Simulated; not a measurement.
**GaN2+ (triplet): one geometry, many settings**

What do other methods and options give for GaN2+ (triplet) at this geometry, and how long do they take?

Program: an electronic-structure code, Gaussian basis. Level of theory: the settings change from run to run. These are calculated values, not measurements.

44 further runs of the same task are left out: 16 for a known fault of the program, 12 that didn't finish, 16 set aside as unsound or not needed.

## Step 1: The system

The geometry is a PBE0/def2-TZVP stationary point (not a proven minimum) of the parent state, kept for this charge and spin. No spin-orbit coupling is included. The filled d shell of Ga may be among the frozen orbitals whatever the setting's name suggests; the logs give the count.

3 atoms, charge 1, spin multiplicity 3.

Atoms are counted from 1 here; the program's logs count them from 0.

Bond lengths: N1–Ga2 1.807 Å, Ga2–N3 1.807 Å. Angles: N1–Ga2–N3 180.0°.

## Step 2: MRCISD+Q(relaxed)(6,5)/STO-3G

File in.yaml:

```yaml
crystal:
  periodic: [false, false, false]
  atoms:
    - {symbol: N, position_ang: [0.000000, 0.000000, 1.806600]}
    - {symbol: Ga, position_ang: [0.000000, 0.000000, 0.000000]}
    - {symbol: N, position_ang: [0.000000, 0.000000, -1.806600]}
basis:
  gaussian: {orbitals: STO-3G}
total_charge: 1
magnetization: {spin_polarized: false, initial_magnetization: 2}
correlation: {method: fic_mrcisd_q_relaxed, electrons: valence, active_space: {window: {electrons: 6, orbitals: 5}}}
accuracy: high
```

The run is started by

```sh
> dft run in.yaml --threads 1 --pin off --events-out ev --progress --plain --max-ram 2393MiB
```

Log:

```text
Functional definition: HF
  name "HF"
  cite "Fock, Z. Phys. 61, 126 (1930) doi:10.1007/BF01340294"
  parent pbe
  exchange = exact_x
  correlation = 0
417 factors; integrals over basis functions are off by at most 4.3e-9 eV
mean field evaluation 1: about -54451.9647 eV, gradient 2.6e2 eV
mean field evaluation 2: about -54452.0252 eV, gradient 2.6e2 eV
mean field evaluation 4: about -54448.3991 eV, gradient 2.2e2 eV
mean field evaluation 8: about -54636.2756 eV, gradient 3.9e0 eV
mean field evaluation 16: about -54637.8226 eV, gradient 4.7e0 eV
mean field evaluation 32: about -54630.5074 eV, gradient 3.9e1 eV
mean field evaluation 64: about -54637.8703 eV, gradient 2.6e-2 eV
mean field evaluation 96: about -54637.2169 eV, gradient 1.6e-1 eV
mean field evaluation 128: about -54637.8742 eV, gradient 1.2e-1 eV
mean field evaluation 160: about -54637.5723 eV, gradient 2.6e0 eV
mean field evaluation 192: about -54638.8519 eV, gradient 1.8e0 eV
mean field evaluation 224: about -54635.7533 eV, gradient 4.8e0 eV
mean field evaluation 256: about -54632.9783 eV, gradient 8.8e0 eV
mean field evaluation 288: about -54637.8703 eV, gradient 5.7e-5 eV
mean field evaluation 320: about -54638.1413 eV, gradient 1.6e-6 eV
mean field -54639.61337463 eV, -2007.9687554574 hartree, gradient 1.8e-8 eV, S^2 2.000000; 25 other end points of the search recorded, 0 dependent functions left out
mean field evaluation 352: about -54638.1413 eV, gradient 8.5e-8 eV
reference -54638.14130129 eV, -2007.9146577600 hartree; 23, 21 occupied and 5, 7 virtual orbitals, 417 factors
state -54642.41942399 eV, -2008.0718758696 hartree
contracted CI cycle   1: correlation 0.00000000 eV, 0.0000000000 hartree, residual 9.94e0 eV
contracted CI cycle   2: correlation -2.62308134 eV, -0.0963964611 hartree, residual 3.44e0 eV
contracted CI cycle   3: correlation -3.17728592 eV, -0.1167631040 hartree, residual 2.29e0 eV
contracted CI cycle   4: correlation -3.33644846 eV, -0.1226122194 hartree, residual 1.05e0 eV
contracted CI cycle   5: correlation -3.37475795 eV, -0.1240200673 hartree, residual 4.50e-1 eV
contracted CI cycle   6: correlation -3.38214369 eV, -0.1242914880 hartree, residual 2.67e-1 eV
contracted CI cycle   7: correlation -3.38519927 eV, -0.1244037785 hartree, residual 1.71e-1 eV
contracted CI cycle   8: correlation -3.38617811 eV, -0.1244397505 hartree, residual 9.47e-2 eV
contracted CI cycle   9: correlation -3.38643294 eV, -0.1244491152 hartree, residual 4.01e-2 eV
contracted CI cycle  10: correlation -3.38648253 eV, -0.1244509377 hartree, residual 1.82e-2 eV
contracted CI cycle  11: correlation -3.38649347 eV, -0.1244513396 hartree, residual 8.40e-3 eV
contracted CI cycle  12: correlation -3.38649557 eV, -0.1244514168 hartree, residual 3.44e-3 eV
contracted CI cycle  13: correlation -3.38649591 eV, -0.1244514292 hartree, residual 1.43e-3 eV
contracted CI cycle  14: correlation -3.38649597 eV, -0.1244514316 hartree, residual 6.50e-4 eV
contracted CI cycle  15: correlation -3.38649598 eV, -0.1244514320 hartree, residual 2.72e-4 eV
contracted CI cycle  16: correlation -3.38649599 eV, -0.1244514320 hartree, residual 1.24e-4 eV
contracted CI cycle  17: correlation -3.38649599 eV, -0.1244514321 hartree, residual 7.39e-5 eV
contracted CI cycle  18: correlation -3.38649599 eV, -0.1244514321 hartree, residual 4.36e-5 eV
contracted CI cycle  19: correlation -3.38649599 eV, -0.1244514321 hartree, residual 2.27e-5 eV
contracted CI cycle  20: correlation -3.38649599 eV, -0.1244514321 hartree, residual 1.09e-5 eV
contracted CI cycle  21: correlation -3.38649599 eV, -0.1244514321 hartree, residual 6.42e-6 eV
contracted CI cycle  22: correlation -3.38649599 eV, -0.1244514321 hartree, residual 3.12e-6 eV
contracted CI cycle  23: correlation -3.38649599 eV, -0.1244514321 hartree, residual 1.45e-6 eV
state -54642.41942399 eV, -2008.0718758696 hartree; corrected -54646.49761022 eV, -2008.2217464493 hartree
Total energy: -54646.49761022 eV, -2008.2217464493 hartree
```

Run time: 5 s. Hardware: 1 thread of Arm Neoverse V1, shared host.

From the report: 12 determinants; active occupations 2.00, 1.13, 1.13, 0.87, 0.87.

## Step 3: CISD/cc-pVDZ

File in.yaml:

```yaml
crystal:
  periodic: [false, false, false]
  atoms:
    - {symbol: N, position_ang: [0.000000, 0.000000, 1.806600]}
    - {symbol: Ga, position_ang: [0.000000, 0.000000, 0.000000]}
    - {symbol: N, position_ang: [0.000000, 0.000000, -1.806600]}
basis:
  gaussian: {orbitals: cc-pVDZ}
total_charge: 1
magnetization: {spin_polarized: false, initial_magnetization: 2}
correlation: {active_space: {ras: {orbitals: [5, 2, 32], electrons: 12, max_holes: 2, max_particles: 2}, fixed_orbitals: true}}
scf: {lower_state_search: off}
```

Launched as before.

Log:

```text
Functional definition: HF
  name "HF"
  cite "Fock, Z. Phys. 61, 126 (1930) doi:10.1007/BF01340294"
  parent pbe
  exchange = exact_x
  correlation = 0
these checks for a lower state are left out or cut short: stability, starts, cluster_reference, orbital_swaps, neighbouring_geometries, increment
596 factors; integrals over basis functions are off by at most 2.9e-4 eV
mean field evaluation 1: about -55275.9369 eV, gradient 2.2e1 eV
mean field evaluation 2: about -55275.9452 eV, gradient 2.2e1 eV
mean field evaluation 4: about -55277.8623 eV, gradient 2.0e0 eV
mean field evaluation 8: about -55277.9090 eV, gradient 4.3e-2 eV
mean field evaluation 16: about -55279.7108 eV, gradient 6.3e0 eV
mean field -55282.23363848 eV, -2031.5846145702 hartree, gradient 1.4e-6 eV, S^2 2.000000; 0 other end points of the search recorded, 0 dependent functions left out
reference -55282.23363848 eV, -2031.5846145702 hartree; 23, 21 occupied and 32, 34 virtual orbitals, 596 factors
state -55289.47824410 eV, -2031.8508489162 hartree
Total energy: -55289.47824410 eV, -2031.8508489162 hartree
Checks for a lower state left out: stability, starts, cluster_reference, orbital_swaps, neighbouring_geometries, increment
```

It took 4.8 s on 1 thread of Arm Neoverse V1, shared host.

From the report: 57,498 determinants.

## Step 4: MP2 on ROHF/6-31G

File in.yaml:

```yaml
crystal:
  periodic: [false, false, false]
  atoms:
    - {symbol: N, position_ang: [0.000000, 0.000000, 1.806600]}
    - {symbol: Ga, position_ang: [0.000000, 0.000000, 0.000000]}
    - {symbol: N, position_ang: [0.000000, 0.000000, -1.806600]}
basis:
  gaussian: {orbitals: 6-31G}
total_charge: 1
magnetization: {spin_polarized: false, initial_magnetization: 2}
correlation: {method: mp2, electrons: all}
accuracy: high
scf: {lower_state_search: off}
```

Launched as before.

Log:

```text
Functional definition: HF
  name "HF"
  cite "Fock, Z. Phys. 61, 126 (1930) doi:10.1007/BF01340294"
  parent pbe
  exchange = exact_x
  correlation = 0
these checks for a lower state are left out or cut short: stability, starts, cluster_reference, orbital_swaps, neighbouring_geometries, increment
901 factors; integrals over basis functions are off by at most 1.3e-8 eV
mean field evaluation 1: about -55266.5415 eV, gradient 2.4e1 eV
mean field evaluation 2: about -55266.6101 eV, gradient 2.3e1 eV
mean field evaluation 4: about -55268.6929 eV, gradient 2.2e0 eV
mean field evaluation 8: about -55268.7392 eV, gradient 3.8e-1 eV
mean field evaluation 16: about -55268.7412 eV, gradient 7.8e-4 eV
mean field evaluation 32: about -55272.9733 eV, gradient 7.1e-8 eV
mean field -55272.97325735 eV, -2031.2443018406 hartree, gradient 7.1e-8 eV, S^2 2.000000; 0 other end points of the search recorded, 0 dependent functions left out
reference -55272.97325735 eV, -2031.2443018406 hartree; 23, 21 occupied and 24, 26 virtual orbitals, 901 factors
second order -10.33731701 eV of doubles, -0.04859418 eV of singles
Total energy: -55283.35916853 eV, -2031.6259770368 hartree
Checks for a lower state left out: stability, starts, cluster_reference, orbital_swaps, neighbouring_geometries, increment
```

Run time: 1 s. Hardware: 1 thread of Arm Neoverse V1, shared host.

## Step 5: BCCD on UHF/cc-pVDZ

File in.yaml:

```yaml
crystal:
  periodic: [false, false, false]
  atoms:
    - {symbol: N, position_ang: [0.000000, 0.000000, 1.806600]}
    - {symbol: Ga, position_ang: [0.000000, 0.000000, 0.000000]}
    - {symbol: N, position_ang: [0.000000, 0.000000, -1.806600]}
basis:
  gaussian: {orbitals: cc-pVDZ}
total_charge: 1
magnetization: {spin_polarized: true, initial_magnetization: 2}
correlation: {method: bccd, electrons: valence}
```

Same command.

Log:

```text
Functional definition: HF
  name "HF"
  cite "Fock, Z. Phys. 61, 126 (1930) doi:10.1007/BF01340294"
  parent pbe
  exchange = exact_x
  correlation = 0
596 factors; integrals over basis functions are off by at most 2.9e-4 eV
mean field evaluation 1: about -55275.9802 eV, gradient 1.8e1 eV
mean field evaluation 2: about -55275.9886 eV, gradient 1.8e1 eV
mean field evaluation 4: about -55278.6704 eV, gradient 2.9e0 eV
mean field evaluation 8: about -55279.0057 eV, gradient 3.0e-1 eV
mean field evaluation 16: about -55279.0108 eV, gradient 2.7e-3 eV
mean field evaluation 32: about -55284.2761 eV, gradient 2.3e-4 eV
mean field evaluation 64: about -55279.0108 eV, gradient 1.8e-3 eV
mean field evaluation 96: about -55278.5556 eV, gradient 1.1e1 eV
mean field evaluation 128: about -55280.8953 eV, gradient 1.6e-3 eV
mean field evaluation 160: about -55284.2479 eV, gradient 7.5e-1 eV
mean field evaluation 192: about -55278.2345 eV, gradient 1.7e0 eV
mean field evaluation 224: about -55284.2761 eV, gradient 7.0e-4 eV
mean field evaluation 256: about -55282.2500 eV, gradient 1.8e0 eV
mean field evaluation 288: about -55283.3571 eV, gradient 5.4e0 eV
mean field evaluation 320: about -55282.4080 eV, gradient 3.1e-4 eV
mean field evaluation 352: about -55279.9875 eV, gradient 4.1e0 eV
mean field evaluation 384: about -55282.4864 eV, gradient 2.0e-1 eV
mean field evaluation 416: about -55281.4666 eV, gradient 4.6e0 eV
mean field evaluation 448: about -55282.2906 eV, gradient 7.6e-3 eV
mean field evaluation 480: about -55278.9338 eV, gradient 4.7e-4 eV
mean field evaluation 512: about -55280.6254 eV, gradient 2.7e-2 eV
mean field evaluation 544: about -55279.4283 eV, gradient 2.4e0 eV
mean field evaluation 576: about -55279.1969 eV, gradient 1.0e-2 eV
mean field evaluation 608: about -55279.0105 eV, gradient 1.4e-1 eV
mean field evaluation 640: about -55277.4900 eV, gradient 9.3e0 eV
mean field evaluation 672: about -55276.8024 eV, gradient 3.7e0 eV
mean field evaluation 704: about -55278.2686 eV, gradient 1.0e0 eV
mean field evaluation 736: about -55282.8676 eV, gradient 6.6e0 eV
mean field evaluation 768: about -55282.2898 eV, gradient 1.2e-1 eV
mean field evaluation 800: about -55284.2744 eV, gradient 1.4e-1 eV
mean field evaluation 832: about -55280.8947 eV, gradient 3.6e-2 eV
mean field evaluation 864: about -55282.2875 eV, gradient 2.2e-1 eV
mean field evaluation 896: about -55284.2746 eV, gradient 1.5e-1 eV
mean field evaluation 928: about -55282.4020 eV, gradient 1.6e0 eV
mean field evaluation 960: about -55279.0741 eV, gradient 1.5e-2 eV
mean field evaluation 992: about -55282.4080 eV, gradient 5.7e-4 eV
mean field evaluation 1024: about -55279.3187 eV, gradient 3.3e0 eV
mean field -55284.27609266 eV, -2031.6596733772 hartree, gradient 8.7e-7 eV, S^2 3.036871; 17 other end points of the search recorded, 0 dependent functions left out
determinant -55284.27609266 eV, -2031.6596733772 hartree, with singles and doubles -55292.11497395 eV, -2031.9477469512 hartree
determinant -55282.48941715 eV, -2031.5940142630 hartree, with singles and doubles -55290.52183424 eV, -2031.8892001465 hartree
determinant -55282.41671714 eV, -2031.5913425870 hartree, with singles and doubles -55290.35342930 eV, -2031.8830113792 hartree
determinant -55282.40804164 eV, -2031.5910237682 hartree, with singles and doubles -55290.82968256 eV, -2031.9005133638 hartree
determinant -55282.29063004 eV, -2031.5867089714 hartree, with singles and doubles -55290.29617431 eV, -2031.8809072972 hartree
determinant -55281.56891384 eV, -2031.5601863903 hartree, with singles and doubles -55289.54055510 eV, -2031.8531388033 hartree
determinant -55280.89478689 eV, -2031.5354126820 hartree, with singles and doubles -55289.98716186 eV, -2031.8695512990 hartree
determinant -55279.01080223 eV, -2031.4661775227 hartree, with singles and doubles -55289.83847618 eV, -2031.8640872010 hartree
11 core orbitals not correlated: weight in the atoms' cores, before any rotation towards them, 1.000 or more for the frozen orbitals, at most 0.000 for the correlated occupied ones
reference -55284.27609266 eV, -2031.6596733772 hartree; 12, 10 occupied and 32, 34 virtual orbitals, 596 factors
second order -6.62333766 eV of doubles, -0.00000000 eV of singles
cycle   1  -7.81905173 eV  change    2.0e-2 eV  update   1.6e-2
cycle   2  -7.82954604 eV  change   -1.0e-2 eV  update   1.1e-2
cycle   3  -7.85321544 eV  change   -2.4e-2 eV  update   9.7e-3
cycle   4  -7.88363366 eV  change   -3.0e-2 eV  update   7.1e-3
cycle   5  -7.91387681 eV  change   -3.0e-2 eV  update   4.1e-3
cycle   6  -7.92137231 eV  change   -7.5e-3 eV  update   1.7e-3
cycle   7  -7.92391475 eV  change   -2.5e-3 eV  update   8.9e-4
cycle   8  -7.92473404 eV  change   -8.2e-4 eV  update   4.9e-4
cycle   9  -7.92466622 eV  change    6.8e-5 eV  update   2.8e-4
cycle  10  -7.92479289 eV  change   -1.3e-4 eV  update   1.3e-4
cycle  11  -7.92481781 eV  change   -2.5e-5 eV  update   8.5e-5
cycle  12  -7.92483371 eV  change   -1.6e-5 eV  update   6.3e-5
cycle  13  -7.92482839 eV  change    5.3e-6 eV  update   4.8e-5
cycle  14  -7.92481109 eV  change    1.7e-5 eV  update   3.5e-5
cycle  15  -7.92482636 eV  change   -1.5e-5 eV  update   2.4e-5
WARN: the results are in doubt because among natural orbitals the method converges to other amplitudes
Total energy: -55292.20091902 eV, -2031.9509053741 hartree
In doubt: among natural orbitals the method converges to other amplitudes
```

It took 25 s on 1 thread of Arm Neoverse V1, shared host.

From the report: ⟨S²⟩ of the determinant 3.037 (pure triplet: 2.00); correlation -7.9248 eV; largest double amplitude 0.15. The determinant is far from a pure spin state, so its energy mixes those of several spin states (harmless only where they are near-degenerate, as at dissociation). Mind the lines of doubt at the end of the log.

## Step 6: CASSCF(4,5)/6-31G

File in.yaml:

```yaml
crystal:
  periodic: [false, false, false]
  atoms:
    - {symbol: N, position_ang: [0.000000, 0.000000, 1.806600]}
    - {symbol: Ga, position_ang: [0.000000, 0.000000, 0.000000]}
    - {symbol: N, position_ang: [0.000000, 0.000000, -1.806600]}
basis:
  gaussian: {orbitals: 6-31G}
total_charge: 1
magnetization: {spin_polarized: false, initial_magnetization: 2}
correlation: {active_space: {window: {electrons: 4, orbitals: 5}}}
output: {forces: true}
```

The command is unchanged.

Log:

```text
Functional definition: HF
  name "HF"
  cite "Fock, Z. Phys. 61, 126 (1930) doi:10.1007/BF01340294"
  parent pbe
  exchange = exact_x
  correlation = 0
520 factors; integrals over basis functions are off by at most 3.9e-4 eV
mean field evaluation 1: about -55266.5652 eV, gradient 2.3e1 eV
mean field evaluation 2: about -55266.6068 eV, gradient 2.3e1 eV
mean field evaluation 4: about -55268.6975 eV, gradient 2.3e0 eV
mean field evaluation 8: about -55268.7306 eV, gradient 1.6e0 eV
mean field evaluation 16: about -55268.7409 eV, gradient 4.4e-3 eV
mean field evaluation 32: about -55268.7402 eV, gradient 3.6e-1 eV
mean field evaluation 64: about -55268.7408 eV, gradient 3.4e-2 eV
mean field evaluation 96: about -55269.1339 eV, gradient 4.3e-1 eV
mean field evaluation 128: about -55269.7998 eV, gradient 1.7e1 eV
mean field evaluation 160: about -55271.2344 eV, gradient 3.8e-3 eV
mean field evaluation 192: about -55269.8978 eV, gradient 2.6e0 eV
mean field -55272.97298773 eV, -2031.2442919323 hartree, gradient 2.4e-6 eV, S^2 2.000000; 11 other end points of the search recorded, 0 dependent functions left out
reference -55272.97298773 eV, -2031.2442919323 hartree; 23, 21 occupied and 24, 26 virtual orbitals, 520 factors
state -55275.55020099 eV, -2031.3390027729 hartree
2 active orbitals were swapped for others, from the solution at -55273.90641286 eV, -2031.2785946730 hartree to that at -55275.55020099 eV, -2031.3390027729 hartree; typed "places" are swapped only where nearly empty or full, and so, without "given_window_search", are "orbital_numbers", "shells" and a window whose orbitals a file names under [Active]
the calculation of the forces begins
Total energy: -55275.55020099 eV, -2031.3390027729 hartree
Atom 0 at     0.000000     0.000000     1.806600 Å, force    -0.000000    -0.000000     2.945057 eV/Å
Atom 1 at     0.000000     0.000000     0.000000 Å, force     0.000000     0.000000    -0.000000 eV/Å
Atom 2 at     0.000000     0.000000    -1.806600 Å, force    -0.000000    -0.000000    -2.945057 eV/Å
Dipole moment:     0.000000     0.000000     0.000000 e Å
```

Wall time 16 s (1 thread of Arm Neoverse V1, shared host).

From the report: 100 determinants; active occupations 1.07, 1.06, 0.94, 0.93, 0.00.

## Step 7: CASSCF(10,7)/cc-pVDZ

in.yaml, as its differences from that of step 6:

```diff
@@ -7,6 +7,5 @@
 basis:
-  gaussian: {orbitals: 6-31G}
+  gaussian: {orbitals: cc-pVDZ}
 total_charge: 1
 magnetization: {spin_polarized: false, initial_magnetization: 2}
-correlation: {active_space: {window: {electrons: 4, orbitals: 5}}}
-output: {forces: true}
+correlation: {active_space: {window: {electrons: 10, orbitals: 7}}}
```

Same command.

Log:

```text
Functional definition: HF
  name "HF"
  cite "Fock, Z. Phys. 61, 126 (1930) doi:10.1007/BF01340294"
  parent pbe
  exchange = exact_x
  correlation = 0
596 factors; integrals over basis functions are off by at most 2.9e-4 eV
mean field evaluation 1: about -55275.9369 eV, gradient 2.2e1 eV
mean field evaluation 2: about -55275.9452 eV, gradient 2.2e1 eV
mean field evaluation 4: about -55277.8623 eV, gradient 2.0e0 eV
mean field evaluation 8: about -55277.9090 eV, gradient 4.3e-2 eV
mean field evaluation 16: about -55279.7108 eV, gradient 6.3e0 eV
mean field evaluation 32: about -55277.9090 eV, gradient 1.7e-6 eV
mean field evaluation 64: about -55276.1581 eV, gradient 1.5e1 eV
mean field evaluation 96: about -55279.3529 eV, gradient 9.2e-2 eV
mean field evaluation 128: about -55282.2178 eV, gradient 6.2e-1 eV
mean field evaluation 160: about -55279.3533 eV, gradient 1.5e-6 eV
mean field -55282.23363848 eV, -2031.5846145702 hartree, gradient 1.4e-6 eV, S^2 2.000000; 10 other end points of the search recorded, 0 dependent functions left out
reference -55282.23363848 eV, -2031.5846145702 hartree; 23, 21 occupied and 32, 34 virtual orbitals, 596 factors
state -55284.77245453 eV, -2031.6779143394 hartree
the orbitals are reached from a further start. From the first start the search ends at -55282.90850319 eV, -2031.6094153910 hartree
Total energy: -55284.77245453 eV, -2031.6779143394 hartree
```

Run time: 11 s. Hardware: 1 thread of Arm Neoverse V1, shared host.

From the report: 441 determinants; active occupations 2.00, 2.00, 2.00, 1.06, 1.06, 0.94, 0.94.

[end of part 1 of 2]
